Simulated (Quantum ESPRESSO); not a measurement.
Set up this calculation in Quantum ESPRESSO 7.5, as the native input.

```yaml
Task: single point
Functional: PBEsol
Potentials_or_basis: GBRV 1.5 PBEsol
Cutoff: 762 eV
Density_cutoff: 6095 eV
k_mesh: 9 × 9 × 6
Occupations: fermi-dirac, width 0.05 eV
Spin: collinear spin, ferromagnetic start
Starting_moments: "[1.0, 2.0] μB"
Mixing_beta: 0.3
Most_SCF_iterations: 120
SCF_threshold: 4e-10 Ry
```

Crystal: CoMo.

```xyz
2
Lattice="2.6949 0.0000 0.0000 -1.3475 2.3339 0.0000 0.0000 0.0000 4.1836" Properties=species:S:1:pos:R:3 pbc="T T T"
Mo    0.0000    1.5559    0.0000
Co    1.3475    0.7780    2.0918
```

The cell comes from a database or a generator and needn't be the stable form of this composition.

The input as run:

pw.in

```
&CONTROL
  calculation = 'scf'
  prefix = 'pwscf'
  outdir = './tmp'
  pseudo_dir = './pseudo'
  tprnfor = .true.
  tstress = .true.
  disk_io = 'nowf'
/
&SYSTEM
  ibrav = 0
  nat = 2
  ntyp = 2
  ecutwfc = 56
  ecutrho = 448
  nbnd = 26
  occupations = 'smearing'
  smearing = 'fd'
  degauss = 0.00367493
  nspin = 2
  starting_magnetization(1) = 0.0714
  starting_magnetization(2) = 0.1176
/
&ELECTRONS
  conv_thr = 4d-10
  electron_maxstep = 120
  mixing_beta = 0.3
/
ATOMIC_SPECIES
Mo    95.9500 mo_pbesol_v1.uspp.F.UPF
Co    58.9332 co_pbesol_v1.2.uspp.F.UPF
CELL_PARAMETERS angstrom
   2.6949279053    0.0000000000    0.0000000000
  -1.3474639526    2.3338760273    0.0000000000
   0.0000000000    0.0000000000    4.1836180000
ATOMIC_POSITIONS crystal
Mo     0.3333333333    0.6666666667    0.0000000000
Co     0.6666666667    0.3333333333    0.5000000000
K_POINTS automatic
9 9 6 0 0 0
```

Potentials or basis: GBRV 1.5 PBEsol.

Command:

```sh
$ OMP_NUM_THREADS=1 mpirun -n 2 pw.x -nk 2 -in pw.in > pw.out
```

It gave:

The pressure is -7.7 GPa. The band gap on the k mesh is none (metal or under the smearing width). The net moment is 0.58 μB per cell, the absolute moment is 0.76 μB per cell and the site moments are Mo -0.05; Co +0.66 μB. The valence electrons inside the program's atomic spheres are Mo 11.46; Co 15.90.

Run time: 100 s on 2 MPI ranks on Intel(R) Xeon(R) Processor @ 2.50GHz (Skylake/Cascade Lake), on a shared host, peak memory 0.26 GiB a rank.
